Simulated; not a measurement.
# FeB2 (P6/mmm): band structure with PBEsol

Aim: the band structure of FeB2 with PBEsol.

Program: an electronic-structure code. These are calculated values, not measurements. Logs are shortened: lines on timing, memory, paths and dates and some standing lists are left out, and cuts for length are marked.

## (1) The crystal as given

The structure is hexagonal, space group P6/mmm (No. 191). Conventional cell: a = 3.045 Å, b = 3.045 Å, c = 3.035 Å, α = 90.00°, β = 90.00°, γ = 120.00°. Fe (site symmetry 6/mmm) is surrounded by 12 B at 2.32 Å. B (site symmetry -6m2) has 3 B at 1.76 Å as nearest neighbours.

## (2) Band structure, PBEsol, collinear spin, ferromagnetic start

input.yaml reads:

```yaml
crystal:
  lattice:
    - [3.045, 0.0, 0.0]
    - [-1.5225, 2.6370473545, 0.0]
    - [0.0, 0.0, 3.035]
  atoms:
    - { symbol: Fe, position: [0.0, 0.0, 0.0], spin: 3.0 }
    - { symbol: B, position: [0.6666666667, 0.3333333333, 0.5] }
    - { symbol: B, position: [0.3333333333, 0.6666666667, 0.5] }
hamiltonian:
  xc: pbesol
  pseudopotentials: { kind: paw }
magnetization:
  spin_polarized: true
kpoints:
  mp_grid: { grid: [10, 10, 9] }
  band_path:
    path:
      - [[0.0, 0.0, 0.0], [0.5, 0.0, 0.0], [0.3333333333, 0.3333333333, 0.0], [0.0, 0.0, 0.0], [0.0, 0.0, 0.5], [0.5, 0.0, 0.5], [0.3333333333, 0.3333333333, 0.5], [0.0, 0.0, 0.5]]
      - [[0.5, 0.0, 0.5], [0.5, 0.0, 0.0]]
      - [[0.3333333333, 0.3333333333, 0.0], [0.3333333333, 0.3333333333, 0.5]]
    npoints: 14
scf:
  occupations: { method: fermi_dirac, width: 0.05 }
  n_extra_bands: 7
output:
  forces: true
  stress: true
  eigenvalues: true
  fatbands: true
  write_density: true
  write_potential: true
  elf: true
  volumetric_format: npy
```

Potentials or basis: built-in PAW.

Run with:

```bash
dft run input.yaml --threads 2 --pin off --max-ram 5632MiB --backend cpu --events-out ev --progress --plain --runs-dir out
```

Output:

```text
Warning: RAYON_NUM_THREADS=2 ignored (pool sized by the plan → 2); use --threads N
scf.n_extra_bands = 7 over 11 filled bands (N_el = 22.0): the run solves 18 bands
Engine: dft, x86_64-unknown-linux-gnu
Pseudopotentials: kind: paw
Pseudopotential: Fe, paw, valence charge 16, recommended cutoff 420 eV (normal), Fe.paw
Pseudopotential: B, paw, valence charge 3, recommended cutoff 420 eV (normal), B.paw
Functional definition: PBEsol
  exchange = pbesol_x
  correlation = pbesol_c
Crystal: 3 atoms, lattice volume = 24.370 Å³
Basis set: ecut = 420 eV, 467 PW (Γ), exchange–correlation on 48×48×48 points (8 copies of the dense FFT grid, shifted against one another)
Bands: 18, of which v1, the nominal top of the filled ones, is band 11 counted from 1 (10 counted from 0)
Symmetry: 24 space group operations
Space group: P6/mmm (ITA 191), of the structure as read, at distance tolerance 2.9e-5 Å
Magnetic group: BNS 191.233 (UNI 1463), of the structure as read, at distance tolerance 2.9e-5 Å
k-points: 70 of 900
Non-local potential: Fe, projectors of the file, l = 0: 3, l = 1: 2, l = 2: 3, l = 3: 1
Non-local potential: B, projectors of the file, l = 0: 2, l = 1: 2, l = 2: 1
PAW form: soft (Blöchl's): semilocal exchange-correlation on the pseudo side does not see the compensation charge
PAW frozen core: Fe, regenerated for the run's functional, and the local potential with it (the file was generated under x = pbe(κ = 0.804, μ = 0.2195149727645171), c = pbe(β = 0.06672455060314922))
PAW frozen core: B, regenerated for the run's functional, and the local potential with it (the file was generated under x = pbe(κ = 0.804, μ = 0.2195149727645171), c = pbe(β = 0.06672455060314922))
PAW one-centre angular grid: Fe, 590 points (default); XC on 64 Gauss nodes
PAW one-centre angular grid: B, 110 points (default); XC on 64 Gauss nodes
Initial density: superposition of atomic densities (chi_scale 0.1, normalization cell)
Starting moments: Σ|m| = 3 μB on 1 of 3 sites
Initial wavefunctions: pseudopotential atomic-orbital guess
Functional: x = pbesol(κ = 0.804, μ = 0.12345679012345678), c = pbesol(β = 0.046)
SCF iter   1: F=—  HF=-4755.650163 eV  |F-HF|=—  |Δ(HF+E_count)|=         —  Δρ=8.93e-2 (↑6.73e-2 ↓8.93e-2)  dr2=6.76e0  dr2_m=8.06e-2  M=3.002 μB ∫|m|=3.094 μB  β_m=0.30  ethr=3.10e-3  ⟨swp⟩=4.3  Hψ=10390  notcnv=0
Mixer restart at iter 1: flushing history
preconditioner: auto → none  [metal: Δε(μ)=0.002 eV  Ē_g=11.285 eV  σ=0.050 eV  W_gap=0.01  n_scr=8 (ndim 8)  ℏωp=28.1 eV  f_vac=0.000  D(μ)=1.73/eV (n_scr^D=20)  sad-step TF]
SCF iter   2: F=—  HF=-4754.052558 eV  |F-HF|=—  |Δ(HF+E_count)|=    1.60e0  Δρ=4.52e-2 (↑3.64e-2 ↓4.52e-2)  dr2=1.60e0  dr2_m=1.43e-1  M=3.090 μB ∫|m|=3.195 μB  β_m=0.41  ethr=3.10e-3  ⟨swp⟩=2.7  Hψ=5421  notcnv=0  defer=167
SCF iter   3: F=—  HF=-4753.660402 eV  |F-HF|=—  |Δ(HF+E_count)|=   3.92e-1  Δρ=3.41e-2 (↑2.09e-2 ↓3.41e-2)  dr2=5.56e-2  dr2_m=1.55e-1  M=2.645 μB ∫|m|=2.758 μB  β_m=0.40  ethr=3.10e-3  ⟨swp⟩=2.2  Hψ=4441  notcnv=0  defer=171
SCF iter   4: F=—  HF=-4753.895419 eV  |F-HF|=—  |Δ(HF+E_count)|=   2.35e-1  Δρ=3.41e-2 (↑1.90e-2 ↓3.41e-2)  dr2=6.92e-2  dr2_m=1.51e-1  M=2.534 μB ∫|m|=2.647 μB  β_m=0.52  ethr=2.53e-4  ⟨swp⟩=2.4  Hψ=4591  notcnv=0  defer=170
SCF iter   5: F=—  HF=-4754.197276 eV  |F-HF|=—  |Δ(HF+E_count)|=   3.02e-1  Δρ=1.44e-2 (↑1.16e-2 ↓1.44e-2)  dr2=4.42e-3  dr2_m=3.66e-2  M=2.407 μB ∫|m|=2.514 μB  β_m=0.72  ethr=2.53e-4  ⟨swp⟩=3.0  Hψ=4825  notcnv=0  defer=170
SCF iter   6: F=—  HF=-4754.256479 eV  |F-HF|=—  |Δ(HF+E_count)|=   5.92e-2  Δρ=9.51e-3 (↑9.51e-3 ↓1.92e-3)  dr2=1.43e-2  dr2_m=6.04e-3  M=2.208 μB ∫|m|=2.310 μB  β_m=0.86  ethr=2.01e-5  ⟨swp⟩=2.4  Hψ=6075  notcnv=0  defer=167
SCF iter   7: F=—  HF=-4754.257549 eV  |F-HF|=—  |Δ(HF+E_count)|=   1.07e-3  Δρ=4.64e-3 (↑4.64e-3 ↓1.64e-3)  dr2=1.89e-3  dr2_m=2.12e-3  M=2.189 μB ∫|m|=2.290 μB  β_m=0.93  ethr=2.01e-5  ⟨swp⟩=2.3  Hψ=4100  notcnv=0  defer=167
SCF iter   8: F=—  HF=-4754.257500 eV  |F-HF|=—  |Δ(HF+E_count)|=   4.86e-5  Δρ=1.54e-3 (↑1.54e-3 ↓5.39e-4)  dr2=2.30e-4  dr2_m=2.31e-4  M=2.167 μB ∫|m|=2.267 μB  β_m=0.97  ethr=8.60e-6  ⟨swp⟩=1.7  Hψ=3165  notcnv=0  defer=167
SCF iter   9: F=—  HF=-4754.257513 eV  |F-HF|=—  |Δ(HF+E_count)|=   1.26e-5  Δρ=2.46e-4 (↑2.46e-4 ↓1.68e-4)  dr2=1.36e-5  dr2_m=5.30e-6  M=2.161 μB ∫|m|=2.260 μB  β_m=0.90  ethr=1.04e-6  ⟨swp⟩=2.1  Hψ=3496  notcnv=0  defer=167
SCF iter  10: F=—  HF=-4754.257513 eV  |F-HF|=—  |Δ(HF+E_count)|=   7.10e-8  Δρ=1.05e-4 (↑6.62e-5 ↓1.05e-4)  dr2=8.08e-7  dr2_m=1.56e-6  M=2.158 μB ∫|m|=2.257 μB  β_m=0.95  ethr=6.20e-8  ⟨swp⟩=2.7  Hψ=3953  notcnv=0  defer=167
SCF iter  11: F=—  HF=-4754.257513 eV  |F-HF|=—  |Δ(HF+E_count)|=   5.00e-7  Δρ=6.72e-5 (↑3.47e-5 ↓6.72e-5)  dr2=2.10e-6  dr2_m=8.44e-8  M=2.157 μB ∫|m|=2.256 μB  β_m=0.73  ethr=3.67e-9  ⟨swp⟩=2.1  Hψ=3879  notcnv=0  defer=167
SCF iter  12: F=—  HF=-4754.257513 eV  |F-HF|=—  |Δ(HF+E_count)|=   1.42e-7  Δρ=1.51e-5 (↑3.40e-6 ↓1.51e-5)  dr2=3.21e-8  dr2_m=1.18e-8  M=2.157 μB ∫|m|=2.256 μB  β_m=0.83  ethr=3.67e-9  ⟨swp⟩=2.4  Hψ=3668  notcnv=0  defer=167
SCF iter  13: F=-4754.257513 eV  HF=-4754.257513 eV  |F-HF|=6.19e-9  |Δ(HF+E_count)|=   9.53e-9  Δρ=7.85e-6 (↑1.14e-6 ↓7.85e-6)  dr2=7.99e-9  dr2_m=3.38e-9  M=2.157 μB ∫|m|=2.256 μB  ethr=1.46e-10  ⟨swp⟩=9.2  Hψ=14021  notcnv=0
SCF 1 converged in 13 iterations: F = -4754.257513 eV  dr2 = 7.99e-9
NSCF: frozen V_eff on 129 k-points
SCF converged after 13 iterations
Magnetization: 2.1570 μB (12.0785 up, 9.9215 down)
Absolute magnetization: 2.2582 μB (∫|ρ↑−ρ↓|, with the PAW one-centre terms)
Spin contamination: 0.0363 ħ² per cell (⟨S²⟩ above its minimum at these occupations)
Per-site moments (μB) at R_I (Å): [(1.9965348387491875, 0.9579846261504426), (0.044564217928734426, 0.7251880224907472), (0.0445642179287344, 0.7251880224907472)]
Free energy (F): -4754.257513 eV
Harris-Foulkes:  -4754.257513 eV  (|F-HF|=6.19e-9)
Internal energy: -4754.236613 eV  (E = F + TS)
E sigma→0 (E₀):  -4754.247063 eV
Entropy (-TS):   -0.020900 eV (-6.967 meV/atom)
Fermi energy:    15.284185 eV
--- Per-component energies (eV) ---
  E_band       = -227.979035
  E_kinetic    = 446.699600
  E_local      = -2568.584917  (includes V_loc(G=0)·N_el)
  E_nonlocal   = 244.119183
  E_hartree    = 1089.827650
  E_xc         = -180.737986
  E_vxc        = -227.186245  (∫ρ·V_xc dr)
  E_paw        = -1485.992887  (= ΣΔE_a)
  E_vpaw       = -302.686832  (= ΣTr[D̂ρ^β])
  E_aug_tail   = 0.000802  (compensation charges beyond the density's cutoff)
  E_ewald      = -2299.776681
  E_core_change = 0.208624  (= ΣΔE_core)
  E_smearing   = -0.020900  (= −TS)
  E_closure    = 0.000000  (closes the sum)
  Σ components = -4754.257513   (vs F -4754.257513, Δ=0.00e0)
--- Forces (eV/Å), atoms counted from 1 ---
  atom   1  Fe     0.00000000    -0.00000000     0.00000000
  atom   2  B      0.00000000    -0.00000000     0.00000000
  atom   3  B     -0.00000000     0.00000000    -0.00000000
  max |Σ_I F_I| component: 1.85e-17 eV/Å
--- Stress (GPa, compression-positive) ---
      -19.641388       0.000000      -0.000000
        0.000000     -19.641388      -0.000000
       -0.000000      -0.000000     -18.094541
  P = ⅓ Tr σ = -19.1258 GPa (-191.258 kbar)
--- Band table (eV; the first three rows and the last of 140) ---
  k-point 0 ↑: bands = ["-73.1596", "-39.5135", "-39.2570", "-39.2570", "0.7319", "10.9293", "10.9403", "10.9403", "12.9610", "12.9964", "12.9964", "16.2852", "16.2852", "19.8794", "19.8794", "21.9806", "22.0573", "25.1996"]
  k-point 1 ↑: bands = ["-73.1594", "-39.5175", "-39.2567", "-39.2567", "0.9005", "10.4601", "11.0520", "11.0520", "12.8257", "12.8466", "12.8466", "16.1258", "16.1258", "20.2362", "20.2362", "21.9446", "23.0201", "25.1887"]
  k-point 2 ↑: bands = ["-73.1587", "-39.5276", "-39.2558", "-39.2558", "1.3887", "9.1629", "11.3709", "11.3709", "12.5086", "12.5086", "12.8101", "15.6849", "15.6849", "21.1628", "21.1628", "21.8548", "25.1627", "25.3515"]
  k-point 69 ↓: bands = ["-70.8301", "-37.2341", "-37.0448", "-37.0355", "6.2737", "7.2757", "8.8783", "10.8218", "11.3773", "15.5994", "16.2852", "16.6404", "17.0034", "17.5486", "19.6421", "25.5658", "26.0790", "28.4823"]
```

Run time: 4.5 s. Hardware: 2 threads of AMD EPYC 7R43 (Zen 3), shared host; peak memory 0.39 GiB.

What came out:

```yaml
Free_energy: -4754.2575 eV
Pressure: -19.1 GPa
Band_gap_on_the_k_mesh: none (metal or under the smearing width)
Net_moment: 2.16 μB per cell
Absolute_moment: 2.26 μB per cell
Site_moments: Fe +2.00; B +0.04 μB
```

Levels at the corners of the path, in eV from the Fermi level:
Spin up:
| point | band 8 | band 9 | band 10 | band 11 | band 12 | band 13 | band 14 | band 15 | band 16 | band 17 |
| --- | --- | --- | --- | --- | --- | --- | --- | --- | --- | --- |
| Γ | -4.34 | -2.32 | -2.29 | -2.29 | 1.00 | 1.00 | 4.60 | 4.60 | 6.70 | 6.77 |
| M | -4.32 | -4.08 | -2.49 | -1.96 | -1.60 | 3.66 | 4.17 | 5.51 | 7.48 | 10.44 |
| K | -3.59 | -3.59 | -2.31 | -2.11 | -2.11 | 4.58 | 4.58 | 8.56 | 8.56 | 9.91 |
| Γ | -4.34 | -2.32 | -2.29 | -2.29 | 1.00 | 1.00 | 4.60 | 4.60 | 6.70 | 6.77 |
| A | -3.33 | -2.95 | -2.95 | -2.16 | -0.81 | -0.81 | 6.40 | 8.10 | 8.10 | 9.83 |
| L | -5.28 | -4.72 | -2.08 | -1.86 | -0.02 | 0.80 | 1.20 | 4.91 | 8.96 | 9.91 |
| H | -4.77 | -4.77 | -2.15 | -0.12 | -0.12 | 0.03 | 0.03 | 3.49 | 11.14 | 11.22 |
| A | -3.33 | -2.95 | -2.95 | -2.16 | -0.81 | -0.81 | 6.40 | 8.10 | 8.10 | 9.83 |
| L | -5.28 | -4.72 | -2.08 | -1.86 | -0.02 | 0.80 | 1.20 | 4.91 | 8.96 | 9.91 |
| M | -4.32 | -4.08 | -2.49 | -1.96 | -1.60 | 3.66 | 4.17 | 5.51 | 7.48 | 10.44 |
| K | -3.59 | -3.59 | -2.31 | -2.11 | -2.11 | 4.58 | 4.58 | 8.56 | 8.56 | 9.91 |
| H | -4.77 | -4.77 | -2.15 | -0.12 | -0.12 | 0.03 | 0.03 | 3.49 | 11.14 | 11.22 |
Spin down:
```csv
point,band 8,band 9,band 10,band 11,band 12,band 13
Γ,-2.61,-2.27,-0.51,-0.51,2.20,2.20
M,-3.27,-2.88,-0.76,0.11,0.56,3.68
K,-2.32,-2.32,-0.27,-0.27,-0.18,5.14
Γ,-2.61,-2.27,-0.51,-0.51,2.20,2.20
A,-1.87,-1.11,-1.11,-0.57,-0.57,0.16
L,-4.67,-4.44,0.24,0.37,1.69,2.17
H,-4.19,-4.19,0.32,1.52,1.52,1.59
A,-1.87,-1.11,-1.11,-0.57,-0.57,0.16
L,-4.67,-4.44,0.24,0.37,1.69,2.17
M,-3.27,-2.88,-0.76,0.11,0.56,3.68
K,-2.32,-2.32,-0.27,-0.27,-0.18,5.14
H,-4.19,-4.19,0.32,1.52,1.52,1.59
```

Caveat: a cell with one magnetic atom can't hold antiferromagnetic order, which such compounds often take; the PAW data sets come from PBE, with cores solved anew for the run's functional, which leaves a small shift of forces and pressure.

## (3) The reference run

An earlier run on the cell as given: functional PBEsol; potentials or basis built-in PAW; cutoff 420 eV (not typed: the program's choice for these potentials); k mesh 10 × 10 × 9; occupations fermi-dirac, width 0.05 eV; collinear spin, ferromagnetic start; starting moments [3.0, 0.0, 0.0] μB.

* Pressure: -19.1 GPa
* Band gap on the k mesh: none (metal or under the smearing width)
* Net moment: 2.16 μB per cell
* Absolute moment: 2.26 μB per cell
* Site moments: Fe +2.00; B +0.04 μB
